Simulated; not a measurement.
# HfO2: how well frozen cores do

Does the method matter for HfO2? The same cell, functional and mesh are run with all-electron LAPW, PAW on the default files and datasets made for this crystal.

Method: DFT LDA, scalar-relativistic.

## 1. The system as given

The structure is cubic, space group Fm-3m (No. 225). The conventional cell has a = 5.115 Å, b = 5.115 Å, c = 5.115 Å, α = 90.00°, β = 90.00°, γ = 90.00°. Hf (site symmetry m-3m) is surrounded by 8 O at 2.21 Å. O (site symmetry -43m) has 4 Hf at 2.21 Å in its first shell of neighbours.

As a file:

```xyz
3
Lattice="0.0000 2.5575 2.5575 2.5575 0.0000 2.5575 2.5575 2.5575 0.0000" Properties=species:S:1:pos:R:3 pbc="T T T"
Hf    0.0000    0.0000    0.0000
O     1.2788    1.2788    1.2788
O     3.8363    3.8363    3.8363
```

The geometry is a database entry used as it stands. It may stem from high pressure or temperature, or be incomplete, so it serves as a test cell.

Atoms are numbered in the order of the input: Hf1, O2, O3.

## 2. All-electron LAPW

Contents of input.yaml:

```yaml
crystal:
  lattice:
    - [0.0, 2.5575, 2.5575]
    - [2.5575, 0.0, 2.5575]
    - [2.5575, 2.5575, 0.0]
  atoms:
    - { symbol: Hf, position: [0.0, 0.0, 0.0] }
    - { symbol: O, position: [0.25, 0.25, 0.25] }
    - { symbol: O, position: [0.75, 0.75, 0.75] }
kpoints:
  mp_grid: { grid: [8, 8, 8] }
  band_path:
    path:
      - [0.0, 0.0, 0.0]
      - [0.5, 0.0, 0.5]
      - [0.625, 0.25, 0.625]
      - [0.375, 0.375, 0.75]
      - [0.0, 0.0, 0.0]
      - [0.5, 0.5, 0.5]
      - [0.5, 0.25, 0.75]
      - [0.5, 0.0, 0.5]
    npoints: 14
scf:
  occupations: { method: fermi_dirac, width: 0.01 }
hamiltonian:
  xc: lda
  pseudopotentials: { kind: all_electron, lapw: { basis_error: 0.001 } }
output:
  forces: true
  stress: true
  eigenvalues: true
  populations: true
  dos: { projected: true, de: 0.2, e_range: [-14, 8] }
```

The run is started by

```console
$ dft run input.yaml --threads 1 --pin off --max-ram 4096MiB --backend cpu --events-out ev --progress --plain --runs-dir out
```

The program printed:

```text
Hf: projections on atomic orbitals take those of the free atom 1s2 2s2 2p6 3s2 3p6 3d10 4s2 4p6 4d10 4f14 5s2 5p6 5d2 6s2, of charge +0.00 (hamiltonian.pseudopotentials.projection_atoms)
O: projections on atomic orbitals take those of the free atom 1s2 2s2 2p4, of charge +0.00 (hamiltonian.pseudopotentials.projection_atoms)
LAPW: plane waves up to 9.868 Å⁻¹, error target 1.0e-3 eV per atom; small_component_spin mean_spin; O in spheres of 0.952 Å, 8 of its electrons in bands, Dirac shells []; Hf in spheres of 1.263 Å, 42 of its electrons in bands, Dirac shells []
Engine: dft
Pseudopotentials: kind: all_electron
Pseudopotential: Hf, LAPW, valence charge 42, Koelling and Harmon's equation, gaussian nucleus
Pseudopotential: O, LAPW, valence charge 8, Koelling and Harmon's equation, gaussian nucleus
Functional definition: SPW92
  exchange = slater_x
  correlation = pw_c
Crystal: 3 atoms, lattice volume = 33.456 Å³
Basis set: ecut = 370.9996878537352 eV, 537 PW (Γ), exchange–correlation at level 2
Bands: 35, of which v1, the nominal top of the filled ones, is band 29 counted from 1 (28 counted from 0)
Symmetry: 48 space group operations
Space group: Fm-3m (ITA 225), of the structure as read, at distance tolerance 3.2e-5 Å
k-points: 29 of 512
Non-local potential: Hf, projectors of the file, none
Non-local potential: O, projectors of the file, none
Initial density: superposition of atomic densities (chi_scale 0.1, normalization cell, long waves kept (reshape's long-wave potential 0.00 eV rms))
Initial wavefunctions: plane waves of lowest kinetic energy (no species holds an atomic orbital)
Functional: x = slater, c = lda
iter 1 solved again at ethr=1.28e-2 eV; its pass at ethr=1.00e-1 eV (dr2=7.41e0 eV) is discarded
SCF iter   1: F=—  HF=-414088.075516 eV  |F-HF|=—  |Δ(HF+E_count)|=         —  Δρ=1.38e-1  dr2=7.41e0  ethr=1.28e-2  ⟨swp⟩=2.0  Hψ=6269  notcnv=0
preconditioner: auto → none  [insulator: Δε(μ)=6.750 eV  Ē_g=19.332 eV  σ=0.010 eV  W_gap=1.00  n_scr=14 (ndim 8)  ℏωp=38.5 eV  f_vac=0.049  D(μ)=0.00/eV (n_scr^D=0)  ε∞_Penn≈5.0]
SCF iter   2: F=—  HF=-414085.516117 eV  |F-HF|=—  |Δ(HF+E_count)|=    2.56e0  Δρ=6.58e-2  dr2=1.38e0  ethr=1.28e-2  ⟨swp⟩=3.0  Hψ=3067  notcnv=0
SCF iter   3: F=—  HF=-414083.993356 eV  |F-HF|=—  |Δ(HF+E_count)|=    1.52e0  Δρ=2.43e-2  dr2=2.34e-1  ethr=2.37e-3  ⟨swp⟩=3.0  Hψ=3343  notcnv=0
iter 4 solved again at ethr=1.02e-5 eV; its pass at ethr=4.04e-4 eV (dr2=5.90e-3 eV) is discarded
SCF iter   4: F=—  HF=-414083.945469 eV  |F-HF|=—  |Δ(HF+E_count)|=         —  Δρ=3.90e-3  dr2=5.89e-3  ethr=1.02e-5  ⟨swp⟩=2.0  Hψ=5420  notcnv=0
the basis was enlarged: its passes take 241.5 KiB over the memory plan, 1 of 1 planned eigensolver slots
SCF iter   5: F=—  HF=-414083.922224 eV  |F-HF|=—  |Δ(HF+E_count)|=   2.32e-2  Δρ=5.20e-3  dr2=1.15e-2  ethr=1.02e-5  ⟨swp⟩=2.0  Hψ=3219  notcnv=0
SCF iter   6: F=—  HF=-414083.917635 eV  |F-HF|=—  |Δ(HF+E_count)|=   4.59e-3  Δρ=2.26e-3  dr2=2.16e-3  ethr=1.02e-5  ⟨swp⟩=2.0  Hψ=3215  notcnv=0
SCF iter   7: F=—  HF=-414083.916406 eV  |F-HF|=—  |Δ(HF+E_count)|=   1.23e-3  Δρ=1.27e-4  dr2=3.74e-6  ethr=3.72e-6  ⟨swp⟩=2.0  Hψ=3209  notcnv=0
SCF iter   8: F=—  HF=-414083.916405 eV  |F-HF|=—  |Δ(HF+E_count)|=   1.89e-6  Δρ=5.43e-5  dr2=1.31e-6  ethr=6.45e-9  ⟨swp⟩=3.0  Hψ=3122  notcnv=0
SCF iter   9: F=-414083.916404 eV  HF=-414083.916404 eV  |F-HF|=1.03e-7  |Δ(HF+E_count)|=   4.58e-7  Δρ=1.35e-5  dr2=8.12e-8  ethr=2.26e-9  ⟨swp⟩=2.0  Hψ=3045  notcnv=0
SCF 1 converged in 9 iterations: F = -414083.916404 eV  dr2 = 8.12e-8
NSCF: frozen V_eff on 99 k-points
SCF converged after 9 iterations
Free energy (F): -414083.916404 eV
Harris-Foulkes:  -414083.916404 eV  (|F-HF|=1.03e-7)
Internal energy: -414083.916404 eV  (E = F + TS)
E sigma→0 (E₀):  -414083.916404 eV
Fermi energy:    17.122955 eV
--- Per-component energies (eV) ---
  E_band       = -5897.695329
  E_kinetic    = 460140.740718
  E_xc         = -8610.290637
  E_electrostatic = -865614.366485  (all electrons and nuclei)
  E_smearing   = -0.000000  (= −TS)
  E_closure    = 0.000000  (closes the sum)
  E_atoms      = -414053.704945  (free atoms, spherical and without spin; not in F)
  Σ components = -414083.916404   (vs F -414083.916404, Δ=0.00e0)
  Basis errors (estimates in eV, not in F): energy 3.9e-4 per atom: plane waves 3.5e-4 (2.0e-4 summed), levels above the bands 0.0e0, relativity 9.2e-9, radial functions 3.6e-5, core shells 1.2e-6; eigenvalues (radial functions only) 1.6e-5; not estimated: angular momenta, meshes, grids; target (lapw.basis_error) 1.0e-3; muffin-tin radii O 0.952 Å, Hf 1.263 Å
--- Forces (eV/Å), atoms counted from 1 ---
  atom   1  Hf     0.00000000    -0.00000000     0.00000000
  atom   2  O      0.00000000     0.00000000    -0.00000000
  atom   3  O      0.00000000     0.00000000    -0.00000000
  max |Σ_I F_I| component: 2.08e-17 eV/Å
--- Stress (GPa, compression-positive) ---
      -16.470286      -0.000000       0.000000
       -0.000000     -16.470286       0.000000
        0.000000       0.000000     -16.470286
  P = ⅓ Tr σ = -16.4703 GPa (-164.703 kbar)
--- Band table (eV; the first three rows and the last of 29) ---
  k-point 0: bands = ["-484.8748", "-484.8748", "-356.3398", "-356.3398", "-356.3398", "-184.7482", "-184.7482", "-184.7233", "-184.7233", "-184.7233", "-45.7108", "-14.2521", "-14.2521", "-14.2521", "-2.9944", "-0.1456", "4.3030", "4.3030", "4.3030", "4.3647", "4.3647", "4.3647", "4.5771", "10.0829", "10.0829", "10.0829", "14.7616", "14.7616", "14.7616", "18.9968", "18.9968", "20.7759", "25.4163", "25.4163", "25.4163"]
  k-point 1: bands = ["-484.8748", "-484.8748", "-356.3398", "-356.3398", "-356.3398", "-184.7482", "-184.7482", "-184.7233", "-184.7233", "-184.7233", "-45.7090", "-14.3136", "-14.2589", "-14.2589", "-2.7950", "-0.2857", "4.3060", "4.3060", "4.3067", "4.3595", "4.3595", "4.3648", "4.5313", "10.2329", "10.2329", "10.5029", "14.2948", "14.4740", "14.4740", "19.2815", "19.2815", "21.3881", "24.7346", "25.1600", "25.1600"]
  k-point 2: bands = ["-484.8748", "-484.8748", "-356.3398", "-356.3398", "-356.3398", "-184.7482", "-184.7482", "-184.7233", "-184.7233", "-184.7233", "-45.7047", "-14.4569", "-14.2754", "-14.2754", "-2.3181", "-0.5780", "4.3120", "4.3120", "4.3182", "4.3492", "4.3492", "4.3651", "4.4501", "10.5996", "10.5996", "11.4662", "13.3756", "13.9544", "13.9544", "19.7026", "19.7026", "22.0677", "24.1871", "24.6998", "24.6998"]
  k-point 28: bands = ["-484.8748", "-484.8748", "-356.3398", "-356.3398", "-356.3398", "-184.7482", "-184.7482", "-184.7233", "-184.7233", "-184.7233", "-45.6945", "-14.5210", "-14.5210", "-14.3688", "-1.0821", "-1.0821", "4.3284", "4.3301", "4.3330", "4.3354", "4.3354", "4.3565", "4.3565", "10.1034", "10.3124", "12.8114", "12.8114", "13.9480", "15.1706", "19.9154", "20.2262", "22.1599", "22.1599", "23.3703", "27.8164"]
--- Löwdin populations: 3 sites ---
  site symbol       q [e]
     0     Hf     70.5810
     1      O      8.6608
     2      O      8.6608
  spilling = 0.001107 (of n_electrons = 88.000000)
```

Run time: 36 s. Hardware: 1 thread of Arm Neoverse V1, shared host; peak memory 0.34 GiB.

This run gives: pressure -16.47 GPa; gap 3.50 eV, direct at X.

Levels at the path's labelled points, in eV from the valence-band top:

```tsv
point	band 26	band 27	band 28	band 29	band 30	band 31	band 32
Γ	-5.29	-0.61	-0.61	-0.61	3.62	3.62	5.40
X	-3.44	-1.56	-1.56	0.00	3.50	5.20	6.35
U	-3.33	-2.25	-1.35	-0.33	4.05	5.13	6.62
K	-3.33	-2.25	-1.35	-0.33	4.05	5.13	6.62
Γ	-5.29	-0.61	-0.61	-0.61	3.62	3.62	5.40
L	-3.10	-2.70	-1.82	-1.82	4.33	4.33	6.70
W	-2.56	-2.56	-1.43	-0.20	4.54	4.85	6.79
X	-3.44	-1.56	-1.56	0.00	3.50	5.20	6.35
```

States per cell, counted by energy window (eV from the valence-band top, on a grid of 0.20 eV):

```tsv
from	to	total	O 2p	Hf 5d
-10	-9	0.00	0.00	0.00
-9	-8	0.00	0.00	0.00
-8	-7	0.00	0.00	0.00
-7	-6	0.09	0.06	0.02
-6	-5	1.00	0.68	0.24
-5	-4	3.00	2.20	0.66
-4	-3	1.87	1.51	0.25
-3	-2	1.77	1.49	0.18
-2	-1	3.02	2.67	0.25
-1	0	1.24	1.16	0.05
0	1	0.00	0.00	0.00
1	2	0.00	0.00	0.00
2	3	0.00	0.00	0.00
3	4	0.32	0.04	0.25
4	5	3.56	0.36	3.10
5	6	0.13	0.00	0.12
6	7	1.77	0.12	1.05
7	8	1.63	0.27	1.07
```

## 3. PAW on the default files

Edit input.yaml of step 2 so:

```diff
@@ -26,3 +26,3 @@
   xc: lda
-  pseudopotentials: { kind: all_electron, lapw: { basis_error: 0.001 } }
+  pseudopotentials: { kind: paw }
 output:
@@ -31,3 +31,9 @@
   eigenvalues: true
+  efg: { contact_densities: true }
   populations: true
+  bader: true
   dos: { projected: true, de: 0.2, e_range: [-14, 8] }
+  write_density: true
+  write_potential: true
+  elf: true
+  volumetric_format: npy
```

The run is started by

```console
$ dft run input.yaml --threads 1 --pin off --max-ram 4096MiB --backend cpu --events-out ev --progress --plain --runs-dir out
```

The program printed:

```text
Hf: output.efg is read without spin–orbit coupling, which moves field gradients at and beside such atoms by some per cent and up to a factor of two; PAW files take it under magnetization.noncollinear and magnetization.spin_orbit
[... 1 set-up line as earlier in the session ...]
Pseudopotentials: kind: paw
Pseudopotential: Hf, paw, valence charge 26, recommended cutoff 420 eV (normal)
Pseudopotential: O, paw, valence charge 6, recommended cutoff 420 eV (normal)
[... 3 set-up lines as earlier in the session ...]
Crystal: 3 atoms, lattice volume = 33.456 Å³
Basis set: ecut = 420 eV, 645 PW (Γ)
Bands: 23, of which v1, the nominal top of the filled ones, is band 19 counted from 1 (18 counted from 0)
[... 2 set-up lines as earlier in the session ...]
k-points: 29 of 512
Non-local potential: Hf, projectors of the file, l = 0: 3, l = 1: 2, l = 2: 2, l = 3: 3
Non-local potential: O, projectors of the file, l = 0: 2, l = 1: 2, l = 2: 1
PAW form: soft (Blöchl's): semilocal exchange-correlation on the pseudo side does not see the compensation charge
PAW frozen core: Hf, regenerated for the run's functional, and the local potential with it (the file was generated under x = pbe(κ = 0.804, μ = 0.2195149727645171), c = pbe(β = 0.06672455060314922))
PAW frozen core: O, regenerated for the run's functional, and the local potential with it (the file was generated under x = pbe(κ = 0.804, μ = 0.2195149727645171), c = pbe(β = 0.06672455060314922))
PAW one-centre angular grid: Hf, 590 points (default); XC on 64 Gauss nodes
PAW one-centre angular grid: O, 110 points (default); XC on 64 Gauss nodes
Initial density: superposition of atomic densities (neutral atoms: chi_scale 0, normalization atom), corrected by the library's trained network
Initial wavefunctions: pseudopotential atomic-orbital guess
[... 1 set-up line as earlier in the session ...]
SCF iter   1: F=—  HF=-16592.892379 eV  |F-HF|=—  |Δ(HF+E_count)|=         —  Δρ=1.87e-2  dr2=1.05e-1  ethr=1.77e-3  ⟨swp⟩=5.0  Hψ=2483  notcnv=0
preconditioner: auto → none  [insulator: Δε(μ)=3.268 eV  Ē_g=17.939 eV  σ=0.010 eV  W_gap=1.00  n_scr=14 (ndim 8)  ℏωp=38.5 eV  f_vac=0.066  D(μ)=0.00/eV (n_scr^D=0)  ε∞_Penn≈5.6]
SCF iter   2: F=—  HF=-16592.879645 eV  |F-HF|=—  |Δ(HF+E_count)|=   1.27e-2  Δρ=1.40e-2  dr2=4.93e-2  ethr=2.77e-4  ⟨swp⟩=2.0  Hψ=1444  notcnv=0
SCF iter   3: F=—  HF=-16592.866091 eV  |F-HF|=—  |Δ(HF+E_count)|=   1.36e-2  Δρ=2.35e-3  dr2=6.89e-4  ethr=1.30e-4  ⟨swp⟩=2.0  Hψ=1181  notcnv=0
SCF iter   4: F=—  HF=-16592.865908 eV  |F-HF|=—  |Δ(HF+E_count)|=   1.83e-4  Δρ=4.62e-4  dr2=2.58e-5  ethr=1.81e-6  ⟨swp⟩=2.8  Hψ=1299  notcnv=0
SCF iter   5: F=—  HF=-16592.865878 eV  |F-HF|=—  |Δ(HF+E_count)|=   2.93e-5  Δρ=1.16e-4  dr2=2.22e-6  ethr=6.78e-8  ⟨swp⟩=2.0  Hψ=1111  notcnv=0
SCF iter   6: F=—  HF=-16592.865878 eV  |F-HF|=—  |Δ(HF+E_count)|=   3.78e-7  Δρ=3.04e-5  dr2=3.06e-7  ethr=5.83e-9  ⟨swp⟩=2.0  Hψ=1209  notcnv=0
SCF iter   7: F=-16592.865878 eV  HF=-16592.865878 eV  |F-HF|=4.02e-9  |Δ(HF+E_count)|=   1.38e-7  Δρ=5.30e-6  dr2=6.40e-9  ethr=2.63e-10  ⟨swp⟩=8.0  Hψ=4321  notcnv=0
SCF 1 converged in 7 iterations: F = -16592.865878 eV  dr2 = 6.40e-9
NSCF: frozen V_eff on 99 k-points
SCF converged after 7 iterations
Free energy (F): -16592.865878 eV
Harris-Foulkes:  -16592.865878 eV  (|F-HF|=4.02e-9)
Internal energy: -16592.865878 eV  (E = F + TS)
E sigma→0 (E₀):  -16592.865878 eV
Fermi energy:    16.873442 eV
--- Per-component energies (eV) ---
  E_band       = 17.734051
  E_kinetic    = 766.612487
  E_local      = -5825.095014  (includes V_loc(G=0)·N_el)
  E_nonlocal   = -1132.348420
  E_hartree    = 2657.127971
  E_xc         = -441.574119
  E_vxc        = -451.877972  (∫ρ·V_xc dr)
  E_paw        = -6978.137752  (= ΣΔE_a)
  E_vpaw       = 1346.176939  (= ΣTr[D̂ρ^β])
  E_aug_tail   = 0.005043  (compensation charges beyond the density's cutoff)
  E_ewald      = -5642.107159
  E_core_change = 2.651086  (= ΣΔE_core)
  E_smearing   = -0.000000  (= −TS)
  E_closure    = -0.000000  (closes the sum)
  Σ components = -16592.865878   (vs F -16592.865878, Δ=0.00e0)
--- Forces (eV/Å), atoms counted from 1 ---
  atom   1  Hf    -0.00000000     0.00000000     0.00000000
  atom   2  O     -0.00000000    -0.00000000     0.00000000
  atom   3  O      0.00000000    -0.00000000    -0.00000000
  max |Σ_I F_I| component: 4.63e-18 eV/Å
--- Stress (GPa, compression-positive) ---
      -16.548102      -0.000000      -0.000000
       -0.000000     -16.548102       0.000000
        0.000000      -0.000000     -16.548102
  P = ⅓ Tr σ = -16.5481 GPa (-165.481 kbar)
--- PAW observables at the nuclei: V_zz in 10²¹ V/m², potentials from the cell's mean, atoms counted from 1 ---
  atom   1  Hf V_zz =    +0.000000   η = 0.0000   by run symmetry: forbidden
            electrostatic potential = -14180.142647 V   contact ρ = 7500154.383026 e/Å³
  atom   2  O  V_zz =    -0.000000   η = 0.0000   by run symmetry: forbidden
            electrostatic potential = -630.753097 V   contact ρ = 2124.213158 e/Å³
  atom   3  O  V_zz =    -0.000000   η = 0.0000   by run symmetry: forbidden
            electrostatic potential = -630.753097 V   contact ρ = 2124.213158 e/Å³
--- Band table (eV; the first three rows and the last of 29) ---
  k-point 0: bands = ["-45.9703", "-14.5095", "-14.5095", "-14.5095", "-3.2457", "-0.3984", "4.0623", "4.0623", "4.0623", "4.1244", "4.1244", "4.1244", "4.3371", "9.8335", "9.8335", "9.8335", "14.5081", "14.5081", "14.5081", "18.7493", "18.7493", "20.5270", "25.1616"]
  k-point 1: bands = ["-45.9685", "-14.5710", "-14.5163", "-14.5163", "-3.0464", "-0.5382", "4.0653", "4.0653", "4.0660", "4.1192", "4.1192", "4.1245", "4.2915", "9.9832", "9.9832", "10.2520", "14.0425", "14.2221", "14.2221", "19.0328", "19.0328", "21.1390", "24.4810"]
  k-point 2: bands = ["-45.9641", "-14.7144", "-14.5328", "-14.5328", "-2.5695", "-0.8300", "4.0713", "4.0713", "4.0775", "4.1089", "4.1089", "4.1248", "4.2105", "10.3499", "10.3499", "11.2148", "13.1254", "13.7035", "13.7035", "19.4519", "19.4519", "21.8177", "23.9350"]
  k-point 28: bands = ["-45.9538", "-14.7785", "-14.7785", "-14.6264", "-1.3335", "-1.3335", "4.0881", "4.0895", "4.0938", "4.0951", "4.0951", "4.1158", "4.1158", "9.8532", "10.0628", "12.5616", "12.5616", "13.6983", "14.9185", "19.6648", "19.9717", "21.9073", "21.9073"]
--- Löwdin populations: 3 sites ---
  site symbol       q [e]
     0     Hf     24.5780
     1      O      6.6609
     2      O      6.6609
  spilling = 0.002636 (of n_electrons = 38.000000)
--- Bader charges: 3 sites ---
  site symbol  charge [e]  shift [e]
     0     Hf      2.6354     0.0037
     1      O     -1.3177     0.0019
     2      O     -1.3177     0.0019
  estimated error of the sums over rays = 1.8e-4 e
```

It took 18 s on 1 thread of Arm Neoverse V1, shared host; peak memory 0.37 GiB.

Read from it: pressure -16.55 GPa; gap 3.50 eV, direct at X.

```tsv
atom	Bader charge (e)	basin volume (Å³)
Hf1	+2.64	10.11
O2	-1.32	11.67
```

The fields are shown in the conventional cell of this run's space group, carried over from its grid by interpolation.

Density in a lattice plane of the grid's cell (edges 5.12 and 5.12 Å, at 0.250 of the third edge), which holds O.

Ten even steps from '0' (0.14 e/Å³) to '9' (7.10 e/Å³):
```
000000000000000000000000
000000100000000000100000
000013331000000013331000
000146864100000146864100
000258985200000258985200
000146864100000146864100
000013331000000013331000
000000100000000000100000
000000000000000000000000
000000000000000000000000
000000000000000000000000
000000100000000000100000
000013331000000013331000
000146864100000146864100
000258985200000258985200
000146864100000146864100
000013331000000013331000
000000100000000000100000
000000000000000000000000
000000000000000000000000
```
Columns run along the first of these edges and rows up along the second, over one cell in 24 and 20 even steps from the bottom left corner. Atoms in the plane (fractional): O at (0.25, 0.25), O at (0.75, 0.75), O at (0.25, 0.75), O at (0.75, 0.25).

ELF in the same plane.

Values, 12 rows by 12 columns:
```
0.05 0.17 0.51 0.63 0.51 0.17 0.05 0.17 0.51 0.63 0.51 0.17
0.08 0.51 0.81 0.75 0.81 0.51 0.08 0.51 0.81 0.75 0.81 0.51
0.09 0.63 0.75 0.37 0.75 0.63 0.09 0.63 0.75 0.37 0.75 0.63
0.08 0.51 0.81 0.75 0.81 0.51 0.08 0.51 0.81 0.75 0.81 0.51
0.05 0.17 0.51 0.63 0.51 0.17 0.05 0.17 0.51 0.63 0.51 0.17
0.04 0.05 0.08 0.09 0.08 0.05 0.04 0.05 0.08 0.09 0.08 0.05
0.05 0.17 0.51 0.63 0.51 0.17 0.05 0.17 0.51 0.63 0.51 0.17
0.08 0.51 0.81 0.75 0.81 0.51 0.08 0.51 0.81 0.75 0.81 0.51
0.09 0.63 0.75 0.37 0.75 0.63 0.09 0.63 0.75 0.37 0.75 0.63
0.08 0.51 0.81 0.75 0.81 0.51 0.08 0.51 0.81 0.75 0.81 0.51
0.05 0.17 0.51 0.63 0.51 0.17 0.05 0.17 0.51 0.63 0.51 0.17
0.04 0.05 0.08 0.09 0.08 0.05 0.04 0.05 0.08 0.09 0.08 0.05
```
Columns run along the first of these edges and rows up along the second, over one cell in 12 and 12 even steps from the bottom left corner. Atoms in the plane (fractional): O at (0.25, 0.25), O at (0.75, 0.75), O at (0.25, 0.75), O at (0.75, 0.25).

Both are smooth fields of the valence electrons: close to the nuclei they are not physical.

Outside the cores ELF peaks at 0.84 in the shell around O, 0.6 Å from O.

(Continued in part 2 of 2.)
